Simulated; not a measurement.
# GaN: field gradients as cell or settings change, part 2 of 4

More tests of how the quadrupolar parameters of GaN respond to changes of cell, atoms or settings. The cell is an entry of the Crystallography Open Database (COD). Its positions were relaxed in an earlier run. Planned: z stretched by -3 %, ions relaxed; z stretched by -2 %, ions relaxed; z stretched by -1 %, ions relaxed; z stretched by +1 %, ions relaxed.

DFT, PBE, plane-wave PAW, default files, scalar-relativistic, frozen cores. The steps go on from the part before.

### 3 Z stretched by -2 %, ions relaxed

File input.yaml:

```yaml
crystal:
  lattice:
    - [3.18, 0.0, 0.0]
    - [-1.59, 2.753960784, 0.0]
    - [0.0, 0.0, 5.06268]
  atoms:
    - { symbol: Ga, position: [0.3333333333, 0.6666666667, 0.0039408785] }
    - { symbol: Ga, position: [0.6666666667, 0.3333333333, 0.5039408785] }
    - { symbol: "N", position: [0.3333333333, 0.6666666667, 0.3810591215] }
    - { symbol: "N", position: [0.6666666667, 0.3333333333, 0.8810591215] }
kpoints:
  mp_grid: { grid: [11, 11, 6] }
scf:
  occupations: { method: fermi_dirac, width: 0.02 }
hamiltonian:
  xc: pbe
  pseudopotentials: { kind: paw, frozen_core: stored }
output:
  forces: true
  stress: true
  populations: true
  efg: { quadrupole_moments_barn: { Ga: 0.107, "N": 0.02044 } }
relax:
  f_tol: 0.02
  max_steps: 60
```

Run with:

```sh
dft run input.yaml --threads 1 --pin off --max-ram 3072MiB --backend cpu --events-out ev --progress --plain --runs-dir out
```

Standard output:

```text
Warning: output.stress: scf.convergence.dr2_threshold = 1e-7 eV (the SCF's general default) is looser than the 4e-10 eV advised for a printed stress (1e-10 eV for each atom of the cell: 4). What an SCF threshold leaves in a stress goes as its square root, and in the free energy as the threshold itself, and one threshold admits the most on a small cell: of the crystals measured, under no hybrid functional and no lock of the moments, on runs that ended without the residual-converged pass, on stresses that held no estimate of that error, the worst erred by over 100 MPa in a component at 1e-7 eV an atom and by under 5 at 1e-10. Every solve of this run answers to scf.convergence.dr2_threshold, and the tensor of one is reported: a single SCF on the reported geometry and on this run's grids (its basis.xc_grid and basis.ecutrho_ratio typed), with scf.convergence.dr2_threshold at 4e-10 eV or tighter, prints it and tightens no other solve. Else set scf.convergence.dr2_threshold to 4e-10 eV or tighter. The threshold is an SCF's pass mark: one that does not reach it within its budget of iterations ends unconverged, or closes short of it on a stop that the run arms, and scf.convergence.dr2_threshold's page says what that costs each kind of run
Warning: RAYON_NUM_THREADS=1 ignored (pool sized by the plan → 1); use --threads N
Engine: dft, x86_64-unknown-linux-gnu
Pseudopotentials: kind: paw
Pseudopotential: Ga, paw, valence charge 13, recommended cutoff 420 eV (normal), Ga.paw
Pseudopotential: N, paw, valence charge 5, recommended cutoff 420 eV (normal), N.paw
Functional definition: PBE
  parameter kappa = 0.804
  parameter beta = 0.06672455060314922
  exchange = pbe_x(kappa = kappa, mu = beta*pi^2/3)
  correlation = pbe_c(beta = beta)
Crystal: 4 atoms, lattice volume = 44.337 Å³
Basis set: ecut = 420 eV, 857 PW (Γ), exchange–correlation on 48×48×72 points (8 copies of the dense FFT grid, shifted against one another)
Bands: 22, of which v1, the nominal top of the filled ones, is band 18 counted from 1 (17 counted from 0)
Symmetry: 12 space group operations
Space group: P63mc (ITA 186), of the structure as read, at distance tolerance 3.5e-5 Å
k-points: 64 of 726 (time reversal used)
Non-local potential: Ga, projectors of the file, l = 0: 2, l = 1: 2, l = 2: 3, l = 3: 1
Non-local potential: N, projectors of the file, l = 0: 2, l = 1: 2, l = 2: 1
PAW form: soft (Blöchl's): semilocal exchange-correlation on the pseudo side does not see the compensation charge
PAW one-centre angular grid: Ga, 590 points (default); XC on 64 Gauss nodes
PAW one-centre angular grid: N, 110 points (default); XC on 64 Gauss nodes
Initial density: superposition of atomic densities (neutral atoms: chi_scale 0, normalization atom), corrected by the library's trained network
Initial wavefunctions: pseudopotential atomic-orbital guess
Functional: x = pbe(κ = 0.804, μ = 0.2195149727645171), c = pbe(β = 0.06672455060314922)
SCF iter   1: F=—  HF=-8335.724947 eV  |F-HF|=—  |Δ(HF+E_count)|=         —  Δρ=8.76e-4  dr2=1.39e-4  ethr=1.77e-3  ⟨swp⟩=5.4  Hψ=5898  notcnv=0
preconditioner: auto → Resta (q_TF=auto, 2.635 Å⁻¹)  ε∞=5.0  [insulator: Δε(μ)=2.116 eV  Ē_g=16.783 eV  σ=0.020 eV  W_gap=1.00  n_scr=22 (ndim 8)  ℏωp=33.5 eV  f_vac=0.008  D(μ)=0.00/eV (n_scr^D=0)  ε∞_Penn≈5.0]
SCF iter   2: F=—  HF=-8335.725508 eV  |F-HF|=—  |Δ(HF+E_count)|=   5.61e-4  Δρ=4.47e-4  dr2=2.78e-5  ethr=3.87e-7  ⟨swp⟩=2.6  Hψ=3269  notcnv=0
SCF iter   3: F=—  HF=-8335.725631 eV  |F-HF|=—  |Δ(HF+E_count)|=   1.23e-4  Δρ=1.82e-4  dr2=6.35e-6  ethr=2.78e-8  ⟨swp⟩=2.3  Hψ=5392  notcnv=0
iter 4 did not close the SCF: its close was put off for the readings that it lacked (scf_convergence_deferred on its scf_iter line)
SCF iter   4: F=-8335.725653 eV  HF=-8335.725651 eV  |F-HF|=2.37e-6  |Δ(HF+E_count)|=   1.97e-5  Δρ=5.60e-5  dr2=9.79e-7  ethr=1.76e-8  ⟨swp⟩=2.0  Hψ=2525  notcnv=0
iter 5 did not close the SCF: its close was put off for the readings that it lacked (scf_convergence_deferred on its scf_iter line)
SCF iter   5: F=-8335.725654 eV  HF=-8335.725654 eV  |F-HF|=1.90e-7  |Δ(HF+E_count)|=   2.54e-6  Δρ=1.80e-5  dr2=1.14e-7  ethr=2.72e-9  ⟨swp⟩=2.4  Hψ=2560  notcnv=0
SCF iter   6: F=-8335.725654 eV  HF=-8335.725654 eV  |F-HF|=1.11e-9  |Δ(HF+E_count)|=   2.10e-7  Δρ=6.88e-6  dr2=2.14e-8  ethr=3.16e-10  ⟨swp⟩=1.2  Hψ=4031  notcnv=0
SCF 1 converged in 6 iterations: F = -8335.725654 eV  dr2 = 2.14e-8
relax step   1: F+E_penalty+E_count = -8335.72565382 eV  Δ(F+E_penalty+E_count) = +0.000e0 eV  max|allowed force component| = 2.733e-1 eV/Å  Δτ_max = 0.0000 Å  (6 SCF iters, dr2 threshold 1.00e-5 eV, accepted)
Initial density: handed on by an earlier stage of this run
Initial wavefunctions: those handed on with the density
iter 1 solved again at ethr=2.57e-7 eV; its pass at ethr=3.10e-3 eV (dr2=9.26e-5 eV) is discarded
SCF iter   1: F=—  HF=-8335.728502 eV  |F-HF|=—  |Δ(HF+E_count)|=         —  Δρ=6.64e-4  dr2=9.46e-5  ethr=2.57e-7  ⟨swp⟩=2.0  Hψ=4641  notcnv=0
preconditioner: auto → Resta (q_TF=auto, 2.635 Å⁻¹)  ε∞=5.0  [insulator: Δε(μ)=2.108 eV  Ē_g=16.787 eV  σ=0.020 eV  W_gap=1.00  n_scr=22 (ndim 8)  ℏωp=33.5 eV  f_vac=0.009  D(μ)=0.00/eV (n_scr^D=0)  ε∞_Penn≈5.0]
SCF iter   2: F=—  HF=-8335.728465 eV  |F-HF|=—  |Δ(HF+E_count)|=   3.68e-5  Δρ=3.36e-4  dr2=2.68e-5  ethr=2.57e-7  ⟨swp⟩=2.0  Hψ=2417  notcnv=0
SCF iter   3: F=-8335.728461 eV  HF=-8335.728461 eV  |F-HF|=2.04e-8  |Δ(HF+E_count)|=   4.36e-6  Δρ=4.26e-5  dr2=6.36e-7  ethr=1.30e-8  ⟨swp⟩=3.0  Hψ=6066  notcnv=0
SCF 2 converged in 3 iterations: F = -8335.728461 eV  dr2 = 6.36e-7
relax step   2: F+E_penalty+E_count = -8335.72846076 eV  Δ(F+E_penalty+E_count) = -2.807e-3 eV  max|allowed force component| = 1.859e-1 eV/Å  Δτ_max = 0.0031 Å  (3 SCF iters, dr2 threshold 4.67e-6 eV, accepted)
SCF iter   1: F=—  HF=-8335.731110 eV  |F-HF|=—  |Δ(HF+E_count)|=         —  Δρ=1.42e-3  dr2=4.38e-4  ethr=1.21e-5  ⟨swp⟩=3.1  Hψ=4098  notcnv=0
preconditioner: auto → Resta (q_TF=auto, 2.635 Å⁻¹)  ε∞=5.0  [insulator: Δε(μ)=2.083 eV  Ē_g=16.789 eV  σ=0.020 eV  W_gap=1.00  n_scr=22 (ndim 8)  ℏωp=33.5 eV  f_vac=0.009  D(μ)=0.00/eV (n_scr^D=0)  ε∞_Penn≈5.0]
SCF iter   2: F=—  HF=-8335.731012 eV  |F-HF|=—  |Δ(HF+E_count)|=   9.83e-5  Δρ=7.20e-4  dr2=1.26e-4  ethr=1.22e-6  ⟨swp⟩=1.0  Hψ=1935  notcnv=0
SCF iter   3: F=—  HF=-8335.730994 eV  |F-HF|=—  |Δ(HF+E_count)|=   1.78e-5  Δρ=9.35e-5  dr2=3.17e-6  ethr=3.49e-7  ⟨swp⟩=2.0  Hψ=2457  notcnv=0
SCF iter   4: F=-8335.730994 eV  HF=-8335.730994 eV  |F-HF|=2.92e-7  |Δ(HF+E_count)|=   4.85e-7  Δρ=2.74e-5  dr2=2.99e-7  ethr=6.00e-9  ⟨swp⟩=4.0  Hψ=5022  notcnv=0
SCF 3 converged in 4 iterations: F = -8335.730994 eV  dr2 = 2.99e-7
relax step   3: F+E_penalty+E_count = -8335.73099394 eV  Δ(F+E_penalty+E_count) = -2.533e-3 eV  max|allowed force component| = 9.406e-3 eV/Å  Δτ_max = 0.0065 Å  (4 SCF iters, dr2 threshold 2.16e-6 eV, accepted)
iter 1 solved again at ethr=8.31e-10 eV; its pass at ethr=3.10e-3 eV (dr2=2.99e-7 eV) is discarded
SCF iter   1: F=—  HF=-8335.731003 eV  |F-HF|=—  |Δ(HF+E_count)|=         —  Δρ=2.74e-5  dr2=2.99e-7  ethr=8.31e-10  ⟨swp⟩=1.0  Hψ=4352  notcnv=0
preconditioner: auto → Resta (q_TF=auto, 2.635 Å⁻¹)  ε∞=5.0  [insulator: Δε(μ)=2.085 eV  Ē_g=16.789 eV  σ=0.020 eV  W_gap=1.00  n_scr=22 (ndim 8)  ℏωp=33.5 eV  f_vac=0.009  D(μ)=0.00/eV (n_scr^D=0)  ε∞_Penn≈5.0]
SCF iter   2: F=-8335.730994 eV  HF=-8335.730994 eV  |F-HF|=1.65e-8  |Δ(HF+E_count)|=   9.24e-6  Δρ=9.10e-6  dr2=3.43e-8  ethr=2.78e-10  ⟨swp⟩=3.0  Hψ=6150  notcnv=0
SCF 4 converged in 2 iterations: F = -8335.730994 eV  dr2 = 3.43e-8
relax step   4: F+E_penalty+E_count = -8335.73099417 eV  Δ(F+E_penalty+E_count) = -2.303e-7 eV  max|allowed force component| = 9.396e-3 eV/Å  Δτ_max = 0.0000 Å  (2 SCF iters, accepted)
NSCF: frozen V_eff on 64 k-points
the band table was solved once a step of the walk had ended and its energy, with any forces and stress, was formed, with the checks that follow a solve (6457 applications of the Hamiltonian). They found nothing against the state; the energy, forces and stress were not computed again (output.eigenvalues in the input reference)
SCF converged after 2 iterations
Free energy (F): -8335.730994 eV
Harris-Foulkes:  -8335.730994 eV  (|F-HF|=1.65e-8)
Internal energy: -8335.730994 eV  (E = F + TS)
E sigma→0 (E₀):  -8335.730994 eV
Fermi energy:    11.251155 eV
--- Per-component energies (eV) ---
  E_band       = 4.746674
  E_kinetic    = 497.156466
  E_local      = -3858.428081  (includes V_loc(G=0)·N_el)
  E_nonlocal   = 949.095185
  E_hartree    = 1780.538992
  E_xc         = -258.601192
  E_vxc        = -269.622041  (∫ρ·V_xc dr)
  E_paw        = -4240.720862  (= ΣΔE_a)
  E_vpaw       = -874.528811  (= ΣTr[D̂ρ^β])
  E_aug_tail   = 0.000139  (compensation charges beyond the density's cutoff)
  E_ewald      = -3204.771642
  E_smearing   = -0.000000  (= −TS)
  E_closure    = -0.000000  (closes the sum)
  Σ components = -8335.730994   (vs F -8335.730994, Δ=0.00e0)
--- Forces (eV/Å), atoms counted from 1 ---
  atom   1  Ga     0.00000000     0.00000000    -0.00940262
  atom   2  Ga     0.00000000    -0.00000000    -0.00940262
  atom   3  N      0.00000000     0.00000000     0.00938932
  atom   4  N     -0.00000000    -0.00000000     0.00938932
  max |Σ_I F_I| component: 2.66e-5 eV/Å
--- Stress (GPa, compression-positive) ---
        9.384000      -0.000000       0.000000
        0.000000       9.384000       0.000000
        0.000000       0.000000      15.976134
  P = ⅓ Tr σ = 11.5814 GPa (115.814 kbar)
--- PAW observables at the nuclei: V_zz in 10²¹ V/m², potentials from the cell's mean, atoms counted from 1 ---
  atom   1  Ga V_zz =    +0.229519   η = 0.0000   by run symmetry: allowed   C_q = +0.5938 MHz
            electrostatic potential = -4135.167825 V   contact ρ = none
  atom   2  Ga V_zz =    +0.229519   η = 0.0000   by run symmetry: allowed   C_q = +0.5938 MHz
            electrostatic potential = -4135.167825 V   contact ρ = none
  atom   3  N  V_zz =    -0.403800   η = 0.0000   by run symmetry: allowed   C_q = -0.1996 MHz
            electrostatic potential = -518.620258 V   contact ρ = none
  atom   4  N  V_zz =    -0.403800   η = 0.0000   by run symmetry: allowed   C_q = -0.1996 MHz
            electrostatic potential = -518.620258 V   contact ρ = none
--- Band table (eV; the first three rows and the last of 64) ---
  k-point 0: bands = ["-6.0779", "-5.0715", "-3.3450", "-3.3384", "-3.3384", "-3.2693", "-3.2693", "-3.0688", "-3.0688", "-2.9555", "-2.9555", "-1.6094", "3.0104", "8.9838", "8.9838", "10.1162", "10.1162", "10.2078", "12.2928", "14.3559", "19.7048", "20.0286"]
  k-point 1: bands = ["-5.9895", "-5.1048", "-3.3374", "-3.3374", "-3.3249", "-3.2772", "-3.2772", "-3.0579", "-3.0579", "-2.9601", "-2.9601", "-1.9302", "3.5628", "9.0565", "9.0565", "9.4242", "10.0371", "10.0371", "12.9492", "14.4295", "19.4913", "20.0534"]
  k-point 2: bands = ["-5.7529", "-5.2250", "-3.3315", "-3.3315", "-3.2964", "-3.2964", "-3.2362", "-3.0309", "-3.0309", "-2.9748", "-2.9748", "-2.5304", "4.8514", "7.9966", "9.2569", "9.2569", "9.8237", "9.8237", "13.9212", "14.5781", "19.0440", "19.5016"]
  k-point 63: bands = ["-4.8913", "-4.8913", "-3.2246", "-3.2246", "-3.1837", "-3.1837", "-3.0483", "-3.0483", "-3.0105", "-3.0105", "-1.3174", "-1.3174", "3.7867", "3.7867", "5.9629", "5.9629", "8.7348", "8.7348", "16.6530", "16.6530", "17.9423", "17.9423"]
--- Relaxed structure (4 steps of the walk, 4 accepted, 0 SCFs on fresh bases) ---
  F+E_penalty+E_count = -8335.73099417 eV   max|allowed force component| = 9.396e-3 eV/Å
  atoms:
    - { symbol: Ga, position: [0.33333333333333326, 0.6666666666666665, 0.0020430779775197894] }
    - { symbol: Ga, position: [0.6666666666666665, 0.33333333333333326, 0.5020430779775198] }
    - { symbol: N, position: [0.33333333333333326, 0.6666666666666665, 0.3829569220224802] }
    - { symbol: N, position: [0.6666666666666665, 0.33333333333333326, 0.8829569220224801] }
--- Löwdin populations: 4 sites ---
  site symbol       q [e]
     0     Ga     12.2164
     1     Ga     12.2164
     2      N      5.7460
     3      N      5.7460
  spilling = 0.002087 (of n_electrons = 36.000000)
```

It took 38 s on 1 thread of Intel Xeon at 2.50GHz (Skylake/Cascade Lake), shared host; peak memory 0.41 GiB.

Relaxation path:

| step | energy change (eV) | largest force component (eV/Å) |
| --- | --- | --- |
| 1 | 0.0000 | 0.273 |
| 2 | -0.0028 | 0.186 |
| 3 | -0.0053 | 0.009 |
| 4 | -0.0053 | 0.009 |

Largest displacement: 0.010 Å (atom 3 and its like, N); mean 0.010 Å.

The run ends with gap on the mesh 2.09 eV, largest force 0.009 eV/Å, pressure 11.6 GPa.

Against step 2 (V_zz in 10²¹ V/m²):

| site | atoms | V_zz, step 2 | V_zz, step 3 | η, step 2 | η, step 3 |
| --- | --- | --- | --- | --- | --- |
| Ga | 1, 2 | 0.28 | 0.23 | 0.00 | 0.00 |
| N | 3, 4 | -0.62 | -0.40 | 0.00 | 0.00 |

The sizes of the gradients above 0.15 moved by 35 % at N (-0.62 to -0.40). With rigid cores the core electrons don't respond to the crystal's field.

(Continued in part 3 of 4.)
